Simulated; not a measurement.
# CH₄MoO₃: one molecule under many settings

Aim: run CH₄MoO₃ under a spread of inputs, and see what each costs and gives.

Program: an electronic-structure code, Gaussian basis. Level of theory: the settings change from run to run. These are calculated values, not measurements.

## Step 1: The molecule

An earlier PBE0-D4 in a triple-zeta def2 set relaxation fixed the geometry. Mo takes a core potential in def2 sets; no spin-orbit term is included.

SMILES `[CH3][Mo](=[O])(=[O])[OH]`, 9 atoms, charge 0, spin multiplicity 1.

Atoms are counted from 1 here; the program's logs count them from 0.

Bond lengths: C1–Mo2 2.100 Å, C1–H6 1.092 Å, C1–H7 1.093 Å, C1–H8 1.093 Å, Mo2–O3 1.676 Å, Mo2–O4 1.676 Å, Mo2–O5 1.867 Å, O5–H9 0.960 Å. Angles: Mo2–C1–H6 110.1°, Mo2–C1–H7 109.4°, Mo2–C1–H8 108.9°, H6–C1–H7 109.2°, H6–C1–H8 109.2°, H7–C1–H8 110.0°, C1–Mo2–O3 105.6°, C1–Mo2–O4 105.9°, C1–Mo2–O5 108.5°, O3–Mo2–O4 109.8°, O3–Mo2–O5 112.4°, O4–Mo2–O5 114.0°, Mo2–O5–H9 126.1°.

Geometry (Å):

```
C    -0.84016   -0.93438   -0.49886
Mo    0.65182    0.48996   -0.10470
O     0.72168    1.46040   -1.46946
O     2.07934   -0.37385    0.05221
O     0.16944    1.44573    1.42542
H    -0.59840   -1.48985   -1.40718
H    -0.90794   -1.63001    0.34163
H    -1.79470   -0.41921   -0.63517
H     0.60743    1.40491    2.27901
```

## Step 2: PBE-QIDH/def2-TZVPD

Options: the search for lower states set to off.

File in.yaml:

```yaml
crystal:
  periodic: [false, false, false]
  atoms:
    - {symbol: C, position_ang: [-0.840160, -0.934378, -0.498861]}
    - {symbol: Mo, position_ang: [0.651816, 0.489956, -0.104697]}
    - {symbol: O, position_ang: [0.721679, 1.460400, -1.469457]}
    - {symbol: O, position_ang: [2.079340, -0.373847, 0.052211]}
    - {symbol: O, position_ang: [0.169440, 1.445730, 1.425420]}
    - {symbol: H, position_ang: [-0.598398, -1.489845, -1.407185]}
    - {symbol: H, position_ang: [-0.907944, -1.630009, 0.341631]}
    - {symbol: H, position_ang: [-1.794700, -0.419214, -0.635170]}
    - {symbol: H, position_ang: [0.607428, 1.404907, 2.279008]}
basis:
  gaussian: {orbitals: def2-TZVPD}
hamiltonian: {xc: {name: PBE-QIDH}}
scf: {lower_state_search: off}
output: {forces: true}
```

Started as:

```sh
> dft run in.yaml --threads 4 --pin off --events-out ev --progress --plain --max-ram 10444MiB
```

What it wrote, shortened:

```text
Functional definition: PBE-QIDH
  name "PBE-QIDH"
  cite "Brémond, Sancho-García, Pérez-Jiménez & Adamo, J. Chem. Phys. 141, 031101 (2014) doi:10.1063/1.4890314"
  cite "Perdew, Burke & Ernzerhof, Phys. Rev. Lett. 77, 3865 (1996) doi:10.1103/PhysRevLett.77.3865"
[...]
1642 factors; integrals over basis functions are off by at most 9.8e-4 eV
[...]
mean field -9079.44065057 eV, -333.6632896427 hartree, gradient 5.6e-6 eV, S^2 0.000000; 0 other end points of the search recorded, 0 dependent functions left out
4 core orbitals not correlated: weight in the atoms' cores, before any rotation towards them, 1.000 or more for the frozen orbitals, at most 0.000 for the correlated occupied ones
reference -9079.44067156 eV, -333.6632904139 hartree; 20, 20 occupied and 209, 209 virtual orbitals, 1642 factors
second order -45.22083094 eV of doubles, -0.00000000 eV of singles
[...]
Total energy: -9094.51428187 eV, -334.2172353757 hartree
Atom 0 at    -0.840160    -0.934378    -0.498861 Å, force    -0.050804    -0.089552    -0.058505 eV/Å
Atom 1 at     0.651816     0.489956    -0.104697 Å, force    -0.513734    -0.073813     0.442347 eV/Å
Atom 2 at     0.721679     1.460400    -1.469457 Å, force     0.087677     0.245007    -0.414374 eV/Å
Atom 3 at     2.079340    -0.373847     0.052211 Å, force     0.419356    -0.212185    -0.042603 eV/Å
Atom 4 at     0.169440     1.445730     1.425420 Å, force     0.049925     0.071217     0.155126 eV/Å
Atom 5 at    -0.598398    -1.489845    -1.407185 Å, force    -0.042537     0.043555     0.092498 eV/Å
Atom 6 at    -0.907944    -1.630009     0.341631 Å, force     0.003675     0.077405    -0.091746 eV/Å
Atom 7 at    -1.794700    -0.419214    -0.635170 Å, force     0.102032    -0.056073     0.017011 eV/Å
Atom 8 at     0.607428     1.404907     2.279008 Å, force    -0.055591    -0.005562    -0.099754 eV/Å
Dipole moment:    -0.275074    -0.156005     0.495439 e Å
Checks for a lower state left out: starts, cluster_reference, orbital_swaps, neighbouring_geometries, increment
```

Run time: 13 s. Hardware: 4 threads of Intel Xeon at 2.80GHz, shared host; peak memory 0.86 GiB.

Largest force 0.682 eV/Å, dipole 2.82 D.

## Step 3: r2SCAN50/def2-TZVP

Set apart from the defaults: atoms shaken by 0.03 Å, D3(BJ) dispersion.

File in.yaml:

```yaml
crystal:
  periodic: [false, false, false]
  atoms:
    - {symbol: C, position_ang: [-0.848499, -0.963670, -0.520450]}
    - {symbol: Mo, position_ang: [0.624860, 0.490389, -0.136847]}
    - {symbol: O, position_ang: [0.694220, 1.437826, -1.427145]}
    - {symbol: O, position_ang: [2.136367, -0.389875, 0.041277]}
    - {symbol: O, position_ang: [0.134595, 1.470317, 1.457893]}
    - {symbol: H, position_ang: [-0.584138, -1.465738, -1.407120]}
    - {symbol: H, position_ang: [-0.903486, -1.593718, 0.317656]}
    - {symbol: H, position_ang: [-1.782371, -0.428582, -0.669648]}
    - {symbol: H, position_ang: [0.624263, 1.427463, 2.264288]}
basis:
  gaussian: {orbitals: def2-TZVP}
hamiltonian: {xc: {name: r2SCAN50}, dispersion: d3bj}
output: {forces: true}
```

The command is unchanged.

What it wrote, shortened:

```text
Warning: the engine holds no damping parameters fitted to this dispersion correction and functional, so the run takes those fitted to r2scan50 beside the three-body term, which d3bj leaves out (hamiltonian.dispersion, under Limitations)
Functional definition: r2SCAN50
  name "r2SCAN50"
  cite "Bursch, Neugebauer, Ehlert & Grimme, J. Chem. Phys. 156, 134105 (2022) doi:10.1063/5.0086040"
  cite "Furness, Kaplan, Ning, Perdew & Sun, J. Phys. Chem. Lett. 11, 8208 (2020) doi:10.1021/acs.jpclett.0c02405"
  cite "Furness, Kaplan, Ning, Perdew & Sun, J. Phys. Chem. Lett. 11, 9248 (2020) doi:10.1021/acs.jpclett.0c03077"
  parent r2scan
[...]
1357 factors; their error is unknown
[...]
mean field -9096.80714931 eV, -334.3014966998 hartree, gradient 6.7e-5 eV, S^2 0.000000; 0 other end points of the search recorded, 0 dependent functions left out
[...]
reference -9096.80715949 eV, -334.3014970740 hartree; 24, 24 occupied and 164, 164 virtual orbitals, 1357 factors
Total energy: -9096.88036860 eV, -334.3041874592 hartree
Atom 0 at    -0.848499    -0.963670    -0.520450 Å, force     0.073216     2.010873    -0.125030 eV/Å
Atom 1 at     0.624860     0.490389    -0.136847 Å, force     3.553151    -3.218601     4.844812 eV/Å
Atom 2 at     0.694220     1.437826    -1.427145 Å, force     0.020557     1.567103    -2.337287 eV/Å
Atom 3 at     2.136367    -0.389875     0.041277 Å, force    -4.245351     2.440298    -0.597750 eV/Å
Atom 4 at     0.134595     1.470317     1.457893 Å, force     0.293264    -1.011793    -2.092644 eV/Å
Atom 5 at    -0.584138    -1.465738    -1.407120 Å, force     0.213071    -0.745803    -0.863009 eV/Å
Atom 6 at    -0.903486    -1.593718     0.317656 Å, force    -0.064997    -0.885665     0.892811 eV/Å
Atom 7 at    -1.782371    -0.428582    -0.669648 Å, force    -0.005304    -0.094422     0.030671 eV/Å
Atom 8 at     0.624263     1.427463     2.264288 Å, force     0.162392    -0.061990     0.247427 eV/Å
Dipole moment:    -0.462070    -0.137375     0.338284 e Å
```

Wall time 3.6 s (4 threads of Intel Xeon at 2.80GHz, shared host); peak memory 0.52 GiB.

Largest force 6.816 eV/Å, dipole 2.83 D.

## Step 4: r2SCANh/def2-SVP

Set apart from the defaults: coordinates scaled by 1.12.

File in.yaml:

```yaml
crystal:
  periodic: [false, false, false]
  atoms:
    - {symbol: C, position_ang: [-0.940980, -1.046503, -0.558724]}
    - {symbol: Mo, position_ang: [0.730034, 0.548750, -0.117261]}
    - {symbol: O, position_ang: [0.808280, 1.635649, -1.645792]}
    - {symbol: O, position_ang: [2.328860, -0.418709, 0.058477]}
    - {symbol: O, position_ang: [0.189773, 1.619217, 1.596470]}
    - {symbol: H, position_ang: [-0.670206, -1.668626, -1.576047]}
    - {symbol: H, position_ang: [-1.016898, -1.825610, 0.382627]}
    - {symbol: H, position_ang: [-2.010063, -0.469520, -0.711390]}
    - {symbol: H, position_ang: [0.680319, 1.573496, 2.552489]}
basis:
  gaussian: {orbitals: def2-SVP}
hamiltonian: {xc: {name: r2SCANh}}
output: {forces: true}
```

Launched as before.

What it wrote, shortened:

```text
Functional definition: r2SCANh
  name "r2SCANh"
  cite "Bursch, Neugebauer, Ehlert & Grimme, J. Chem. Phys. 156, 134105 (2022) doi:10.1063/5.0086040"
  cite "Furness, Kaplan, Ning, Perdew & Sun, J. Phys. Chem. Lett. 11, 8208 (2020) doi:10.1021/acs.jpclett.0c02405"
  cite "Furness, Kaplan, Ning, Perdew & Sun, J. Phys. Chem. Lett. 11, 9248 (2020) doi:10.1021/acs.jpclett.0c03077"
  parent r2scan
[...]
1061 factors; integrals over basis functions are off by at most 1.3e-3 eV
[...]
mean field -9089.58430743 eV, -334.0360621564 hartree, gradient 2.8e-5 eV, S^2 0.000000; 0 other end points of the search recorded, 0 dependent functions left out
[...]
reference -9089.58433134 eV, -334.0360630353 hartree; 24, 24 occupied and 83, 83 virtual orbitals, 1061 factors
Total energy: -9089.58433134 eV, -334.0360630353 hartree
Atom 0 at    -0.940980    -1.046503    -0.558724 Å, force    -0.405008    -0.394942    -0.149723 eV/Å
Atom 1 at     0.730034     0.548750    -0.117261 Å, force     3.904880     0.927262    -2.089166 eV/Å
Atom 2 at     0.808280     1.635649    -1.645792 Å, force    -0.404223    -4.293928     5.974249 eV/Å
Atom 3 at     2.328860    -0.418709     0.058477 Å, force    -6.362801     3.719804    -0.693357 eV/Å
Atom 4 at     0.189773     1.619217     1.596470 Å, force     2.529617    -2.118027     0.007356 eV/Å
Atom 5 at    -0.670206    -1.668626    -1.576047 Å, force    -0.588065     1.588877     2.502146 eV/Å
Atom 6 at    -1.016898    -1.825610     0.382627 Å, force     0.256009     1.961561    -2.263414 eV/Å
Atom 7 at    -2.010063    -0.469520    -0.711390 Å, force     2.664073    -1.333115     0.393732 eV/Å
Atom 8 at     0.680319     1.573496     2.552489 Å, force    -1.594483    -0.057492    -3.681824 eV/Å
Dipole moment:    -0.420856    -0.250798     0.579673 e Å
```

Run time: 2.3 s. Hardware: 4 threads of Intel Xeon at 2.80GHz, shared host; peak memory 0.25 GiB.

Largest force 7.403 eV/Å, dipole 3.65 D.

## Step 5: LC-wPBE/def2-mTZVPP

Options: charge +1, multiplicity 2.

File in.yaml:

```yaml
crystal:
  periodic: [false, false, false]
  atoms:
    - {symbol: C, position_ang: [-0.840160, -0.934378, -0.498861]}
    - {symbol: Mo, position_ang: [0.651816, 0.489956, -0.104697]}
    - {symbol: O, position_ang: [0.721679, 1.460400, -1.469457]}
    - {symbol: O, position_ang: [2.079340, -0.373847, 0.052211]}
    - {symbol: O, position_ang: [0.169440, 1.445730, 1.425420]}
    - {symbol: H, position_ang: [-0.598398, -1.489845, -1.407185]}
    - {symbol: H, position_ang: [-0.907944, -1.630009, 0.341631]}
    - {symbol: H, position_ang: [-1.794700, -0.419214, -0.635170]}
    - {symbol: H, position_ang: [0.607428, 1.404907, 2.279008]}
basis:
  gaussian: {orbitals: def2-mTZVPP}
total_charge: 1
magnetization: {spin_polarized: true, initial_magnetization: 1}
hamiltonian: {xc: {name: LC-wPBE}}
output: {forces: true}
```

Launched as before.

What it wrote, shortened:

```text
Functional definition: LC-wPBE
  name "LC-wPBE"
  cite "Vydrov & Scuseria, J. Chem. Phys. 125, 234109 (2006) doi:10.1063/1.2409292"
  cite "Heyd & Scuseria, J. Chem. Phys. 120, 7274 (2004) doi:10.1063/1.1668634"
  cite "Ernzerhof & Perdew, J. Chem. Phys. 109, 3313 (1998) doi:10.1063/1.476928"
  cite "Perdew, Burke & Ernzerhof, Phys. Rev. Lett. 77, 3865 (1996) doi:10.1103/PhysRevLett.77.3865"
  parent pbe
[...]
1164 factors; their error is unknown
487 factors; integrals over basis functions are off by at most 1.8e-5 eV
[...]
mean field -9089.21037369 eV, -334.0223203452 hartree, gradient 8.0e-6 eV, S^2 0.832139; 12 other end points of the search recorded, 0 dependent functions left out
[...]
reference -9089.21037370 eV, -334.0223203455 hartree; 24, 23 occupied and 120, 121 virtual orbitals, 1164 factors
Total energy: -9089.21037370 eV, -334.0223203455 hartree
Atom 0 at    -0.840160    -0.934378    -0.498861 Å, force     0.472098     0.364331     0.024744 eV/Å
Atom 1 at     0.651816     0.489956    -0.104697 Å, force    -3.011724    -0.910895     3.764230 eV/Å
Atom 2 at     0.721679     1.460400    -1.469457 Å, force     0.443471     1.781384    -2.677460 eV/Å
Atom 3 at     2.079340    -0.373847     0.052211 Å, force     1.533583    -0.748509    -0.155630 eV/Å
Atom 4 at     0.169440     1.445730     1.425420 Å, force     0.271642    -0.809330    -1.569869 eV/Å
Atom 5 at    -0.598398    -1.489845    -1.407185 Å, force     0.087922    -0.001209    -0.068385 eV/Å
Atom 6 at    -0.907944    -1.630009     0.341631 Å, force     0.060199     0.037149     0.094310 eV/Å
Atom 7 at    -1.794700    -0.419214    -0.635170 Å, force    -0.003709     0.126969     0.039500 eV/Å
Atom 8 at     0.607428     1.404907     2.279008 Å, force     0.146519     0.160111     0.548560 eV/Å
Dipole moment:    -0.168566    -0.216427     0.278573 e Å
```

It took 16 s on 4 threads of Intel Xeon at 2.80GHz, shared host; peak memory 0.51 GiB.

Largest force 4.906 eV/Å, ⟨S²⟩ 0.832.

[end of part 1 of 2]
